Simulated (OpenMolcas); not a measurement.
# Rh⁴⁺ among point charges: CASSCF and CASPT2 levels and susceptibility

How does a field of 4 point charges split the states of Rh⁴⁺, and what χT follows?

Program: OpenMolcas 26.06. Level of theory: state-averaged CASSCF and CASPT2, spin-orbit coupling by RASSI with atomic mean-field integrals. These are calculated values, not measurements, unless marked.

## 1. What is computed

```
Species                           : Rh⁴⁺ (rhodium, Z = 45, 41 electrons)
Basis                             : ANO-RCC-VDZP [6s5p3d1f], 43 functions
Scalar Hamiltonian                : DKH2, point nucleus
Inactive shells                   : 1s 2s 2p 3s 3p 3d 4s 4p
Active space                      : 5 electrons in 5 orbitals (4d)
Some configurations of this space : 4d⁵
Orbitals                          : optimised for each spin and parity, averaged over all roots
```

The outer shells:

4d5
```
4d [↑ ][↑ ][↑ ][↑ ][↑ ]
```

The ion sits among 4 point charges of -2.5 e arranged as a tetrahedron (Td), 1.97 Å from the ion.

The work runs as a chain of OpenMolcas steps in one folder; each step below is one input file. Labels, J, g values, rates, χT and fits are worked out afterwards by a script from the matrices that RASSI stores.

## 2. Basis and integrals

Input file a.inp:

```
&GATEWAY
Coord
1

Rh 0.0 0.0 0.0
Basis=ANO-RCC-VDZP
Group=NoSym
NoMove
AngMom=0.0 0.0 0.0
AMFI
XField
4 Angstrom 0
1.137380 1.137380 1.137380 -2.500000
1.137380 -1.137380 -1.137380 -2.500000
-1.137380 1.137380 -1.137380 -2.500000
-1.137380 -1.137380 1.137380 -2.500000
&SEWARD
```

Run with:

```bash
$ OMP_NUM_THREADS=1 MOLCAS_MEM=1689 MOLCAS_PROJECT=a pymolcas a.inp > a.log
```

The program printed:

```text
Basis set label: RH.ANO-RCC...6S5P3D1F.

      Electronic valence basis set:
      ------------------
      Associated Effective Charge  45.000000 au
      Associated Actual Charge     45.000000 au
      Nuclear Model: Point charge

      Shell  nPrim  nBasis  Cartesian Spherical Contaminant
         s      21       6        X
         p      18       5        X
         d      13       3                 X
         f       6       1                 X
                  Relativistic Douglas-Kroll-Hess integrals:
                    - DKH order of Hamiltonian: 2
                    - DKH order of Properties : 0
                  Atomic mean-field integrals
```

## 3. Reference wave functions, sextets, 1 root

Input file a.inp:

```
&RASSCF
FileOrb=start.orb
Symmetry=1
Spin=6
nActEl=5 0 0
Inactive=18
Ras2=5
CIRoot=1 1 1
SDav=1
CIMx=300
Iter=120 100
PrWF=0.3
OrbListing=Nothing
MaxOrb=0
>>> COPY $Project.JobIph JOB001
```

start.orb holds the contracted functions of the basis, ordered by shell, or the orbitals of the step before.

The program printed:

```text
Wave function specifications:
      -----------------------------

      Number of closed shell electrons          36
      Number of electrons in active shells       5
      Max number of holes in RAS1 space          0
      Max nr of electrons in RAS3 space          0
      Number of inactive orbitals               18
      Number of active orbitals                  5
      Number of secondary orbitals              20
      Spin quantum number                      2.5
      State symmetry                             1
Orbital specifications:
      -----------------------

      Symmetry species                           1
                                                 a
      Frozen orbitals                            0
      Inactive orbitals                         18
      Active orbitals                            5
      RAS1 orbitals                              0
      RAS2 orbitals                              5
      RAS3 orbitals                              0
      Secondary orbitals                        20
      Deleted orbitals                           0
      Number of basis functions                 43
      Number of CSFs                             1
      Number of root(s) required                 1
      Iter CI   SX   CI       RASSCF       Energy    max ROT     max BLB   max BLB  Level Ln srch  Step   QN
          iter iter root      energy       change     param      element    value   shift minimum  type update
 Nr of preliminary CI iterations:   1
      Total energies have been shifted. Add                -4000.00 au
        1   1    8    1  -787.20009124    0.00E+00  -2.12E-01*  19  32 1  4.44E-01*  0.00   0.00    SX    NO
        2   1    7    1  -787.70769586   -5.08E-01*  2.65E-02   17  30 1  1.64E-01*  0.09   0.00    SX    NO
        3   1    7    1  -787.72165280   -1.40E-02*  1.17E-02   23  36 1  1.62E-02*  0.05   0.00    SX    NO
        4   1    6    1  -787.72243456   -7.82E-04*  3.30E-03   18  31 1  1.07E-02*  0.07   0.00    SX    NO
        5   1    6    1  -787.72252818   -9.36E-05*  1.01E-03   18  31 1 -3.23E-03*  0.06   0.74    QN   YES
        6   1    5    1  -787.72254248   -1.43E-05*  2.64E-05   17  22 1  6.08E-05   0.06   1.01    QN   YES
        7   1    4    1  -787.72254249   -1.63E-08*  9.61E-06   17  22 1  1.76E-05   0.06   1.23    QN   YES
        8   1    3    1  -787.72254249   -7.72E-10   1.08E-06   16  20 1  2.05E-06   0.06   1.05    QN   YES
      Convergence after  8 iterations
        9   1    3    1  -787.72254249   -1.36E-11   1.08E-06   18  32 1 -3.45E-07   0.06   1.05    QN   YES
      Natural orbitals and occupation numbers for root  1
      sym 1:   1.000000   1.000000   1.000000   1.000000   1.000000
::    RASSCF root number  1 Total energy:  -4787.72254249
```

## 4. Reference wave functions, quartets, 24 roots

Input file a.inp:

```
&RASSCF
FileOrb=start.orb
Symmetry=1
Spin=4
nActEl=5 0 0
Inactive=18
Ras2=5
CIRoot=24 24 1
SDav=24
CIMx=300
Iter=120 100
PrWF=0.3
OrbListing=Nothing
MaxOrb=0
>>> COPY $Project.JobIph JOB002
```

The program printed, shortened:

```text
[...]
      Number of active orbitals                  5
[...]
      Spin quantum number                      1.5
[...]
      Active orbitals                            5
[...]
      Number of CSFs                            24
      Number of root(s) required                24
[...]
      Convergence after  7 iterations
[...]
      Natural orbitals and occupation numbers for root  1
      sym 1:   0.422981   0.988405   1.163182   0.838623   1.586809
      Natural orbitals and occupation numbers for root  2
      sym 1:   0.992906   0.430127   1.576249   0.826786   1.173932
      Natural orbitals and occupation numbers for root  3
      sym 1:   0.988012   0.902423   1.645357   0.360336   1.103872
::    RASSCF root number  1 Total energy:  -4787.59208541
::    RASSCF root number  2 Total energy:  -4787.59208541
::    RASSCF root number  3 Total energy:  -4787.59208541
[...]
::    RASSCF root number 21 Total energy:  -4787.49356780
::    RASSCF root number 22 Total energy:  -4787.49157748
::    RASSCF root number 23 Total energy:  -4787.49157748
::    RASSCF root number 24 Total energy:  -4787.49157748
```

## 5. Reference wave functions, doublets, 75 roots

Input file a.inp:

```
&RASSCF
FileOrb=start.orb
Symmetry=1
Spin=2
nActEl=5 0 0
Inactive=18
Ras2=5
CIRoot=75 75 1
SDav=75
CIMx=300
Iter=120 100
PrWF=0.3
OrbListing=Nothing
MaxOrb=0
>>> COPY $Project.JobIph JOB003
```

Run with:

```bash
$ OMP_NUM_THREADS=1 MOLCAS_MEM=1689 MOLCAS_PROJECT=a pymolcas a.inp > a.log
```

The program printed, shortened:

```text
[...]
      Number of active orbitals                  5
[...]
      Spin quantum number                      0.5
[...]
      Active orbitals                            5
[...]
      Number of CSFs                            75
      Number of root(s) required                75
[...]
      Convergence after  7 iterations
[...]
      Natural orbitals and occupation numbers for root  1
      sym 1:   0.369652   0.381621   1.617746   0.985970   1.645012
      Natural orbitals and occupation numbers for root  2
      sym 1:   0.979274   0.390518   1.640939   0.370522   1.618746
      Natural orbitals and occupation numbers for root  3
      sym 1:   1.627644   0.372373   0.994178   0.365989   1.639817
::    RASSCF root number  1 Total energy:  -4787.53552314
::    RASSCF root number  2 Total energy:  -4787.53552314
::    RASSCF root number  3 Total energy:  -4787.53552314
[...]
::    RASSCF root number 27 Total energy:  -4787.48274660
::    RASSCF root number 28 Total energy:  -4787.48274660
::    RASSCF root number 29 Total energy:  -4787.48143041
::    RASSCF root number 30 Total energy:  -4787.48143041
```

## 6. RASSI: spin-orbit coupling between the states

Input file a.inp:

```
&RASSI
NrOfJobIphs=3 1 24 75
1
1 2 3 4 5 6 7 8 9 10 11 12 13 14 15 16 17 18 19 20 21 22 23 24
1 2 3 4 5 6 7 8 9 10 11 12 13 14 15 16 17 18 19 20 21 22 23 24 25 26 27
28 29 30 31 32 33 34 35 36 37 38 39 40 41 42 43 44 45 46 47 48 49 50 51
52 53 54 55 56 57 58 59 60 61 62 63 64 65 66 67 68 69 70 71 72 73 74 75
IphNames
JOB001
JOB002
JOB003
EJob
SpinOrbit
DIPRint=1.0
SOCoupling=1000.0
Subsets=2
Property=9
'ANGMOM' 1 'ANGMOM' 2 'ANGMOM' 3 'MLTPL  1' 1 'MLTPL  1' 2 'MLTPL  1' 3
'AMFI' 1 'AMFI' 2 'AMFI' 3
SOProperty=3
'ANGMOM' 1 'ANGMOM' 2 'ANGMOM' 3
```

The program printed, shortened:

```text
SPIN-FREE ENERGIES:
  (Shifted by EMIN (a.u.) =      -4787.7225424925)
 SF State       Relative EMIN(au)   Rel lowest level(eV)    D:o, cm**(-1)      L_eff
     1             0.0000000000        0.0000000000              0.0000         0.0
     2             0.1304570858        3.5499181511          28632.0208         3.6
     3             0.1304570858        3.5499181511          28632.0208         3.6
     4             0.1304570858        3.5499181511          28632.0208         3.6
     5             0.1359833726        3.7002960738          29844.9006         4.0
     6             0.1359833726        3.7002960738          29844.9006         4.0
     7             0.1359833726        3.7002960738          29844.9006         4.0
     8             0.1371711037        3.7326158837          30105.5774         4.0
     9             0.1374277581        3.7395998075          30161.9066         4.0
    10             0.1374277581        3.7395998075          30161.9066         4.0
[...]
Eigenvalues of complex Hamiltonian:
   -----------------------------------
  (Shifted by EMIN (a.u.) =      -4787.7225424925)
 SO State       Relative EMIN(au)   Rel lowest level(eV)    D:o, cm**(-1)     J-value
     1            -0.0016841237        0.0000000000              0.0000         2.3
     2            -0.0016841237        0.0000000000              0.0000         2.3
     3            -0.0016841237        0.0000000000              0.0000         1.6
     4            -0.0016841237        0.0000000000              0.0000         1.5
     5            -0.0016841225        0.0000000320              0.0003         2.0
     6            -0.0016841225        0.0000000320              0.0003         2.0
     7             0.1270135769        3.5020428391          28245.8804         3.1
     8             0.1270135769        3.5020428391          28245.8804         2.3
     9             0.1270135769        3.5020428391          28245.8804         3.1
    10             0.1270135769        3.5020428391          28245.8804         2.3
    11             0.1282389958        3.5353881876          28514.8288         3.3
[...]
```

Time for these steps: 28 s (1 thread of Intel Xeon Platinum 8488C (Sapphire Rapids), shared host).

Spin-free states, with their symmetry labels:

```csv
state,degeneracy,E (cm-1),free-ion L (%)
6A1,1,0,S (100)
4T1,3,28632,G (82)
4T2,3,29845,G (98)
4A1,1,30106,G (100)
4E,2,30162,G (100)
4T2,3,36561,D (96)
4T1,3,36596,P (82)
4E,2,37091,D (100)
2T2,3,41046,I (77)
2A2,1,42031,I (87)
2T1,3,42129,I (90)
2T2,3,42649,I (93)
2E,2,42964,I (97)
2A1,1,43118,I (100)
2T2,3,46780,D (56)
2E,2,48403,D (83)
2T1,3,49742,F (80)
4A2,1,49770,F (100)
4T1,3,50254,F (99)
4T2,3,50691,F (96)
2A2,1,50951,F (87)
2T2,3,50960,F (38)
2T1,3,52629,H (79)
2E,2,52918,G (53)
```

With spin-orbit coupling:

```
E (cm-1)  Degeneracy  Label  2S+1               g
     0.0           6            6                
   28246           4     Γ8     4                
   28515           2     Γ7     4  2.47 2.47 2.47
   28522           2     Γ6     4  2.47 2.47 2.47
   28600           4     Γ8     4                
   29684           2     Γ6     4  2.25 2.25 2.25
   29717           4     Γ8     4                
   29777           2     Γ7     4  0.62 0.62 0.62
   29830           4     Γ8     4                
   30082           4     Γ8     4                
   30177           2     Γ7     4  0.38 0.38 0.38
   30211           2     Γ6     4  2.90 2.90 2.90
   30307           4     Γ8     4                
   34351           2     Γ7     4  1.97 1.97 1.97
   34437           4     Γ8     4                
   34856           4     Γ8     4                
   35785           2     Γ6     4  1.57 1.57 1.57
   35956           2     Γ7     4  3.84 3.84 3.84
   36731           4     Γ8     4                
   37183           2     Γ6     4  3.24 3.24 3.24
   38024           2     Γ6     4  1.03 1.03 1.03
   38602           4     Γ8     4                
   38763           2     Γ7     4  2.44 2.44 2.44
   38807           4     Γ8     4
```

The table of states holds 24 of 43 computed; the rest, higher up, is left out. Principal g values are given for doublets only; a zero marks a field direction without first-order Zeeman splitting.

Powder χT (cm³ K/mol): 4.37 at 2 K, 4.37 at 5 K, 4.37 at 10 K, 4.37 at 20 K, 4.37 at 50 K, 4.37 at 100 K, 4.37 at 150 K, 4.37 at 200 K, 4.37 at 250 K, 4.37 at 300 K.

A ligand-field fit to the states below 45000 cm-1 gives 10Dq = -3396 cm-1, B = 995 cm-1 and C = 4028 cm-1 (C/B = 4.05), with a deviation of 32 cm-1.

Orbitals of the lowest block (energies include the constant potential of the surroundings):

```csv
shell,space,energy (hartree),mean occupation,⟨r²⟩ (bohr²)
1s,inactive,-856.7280,2.000,0.00140
2s,inactive,-126.6313,2.000,0.0236
2p,inactive,-113.2387,6.000,0.0187
3s,inactive,-23.3476,2.000,0.173
3p,inactive,-18.8172,6.000,0.175
3d,inactive,-11.5510,10.000,0.163
4s,inactive,-2.9543,2.000,1.08
4p,inactive,-1.5426,6.000,1.28
4d,RAS2,,5.000,2.02
```

[end of part 1 of 2]
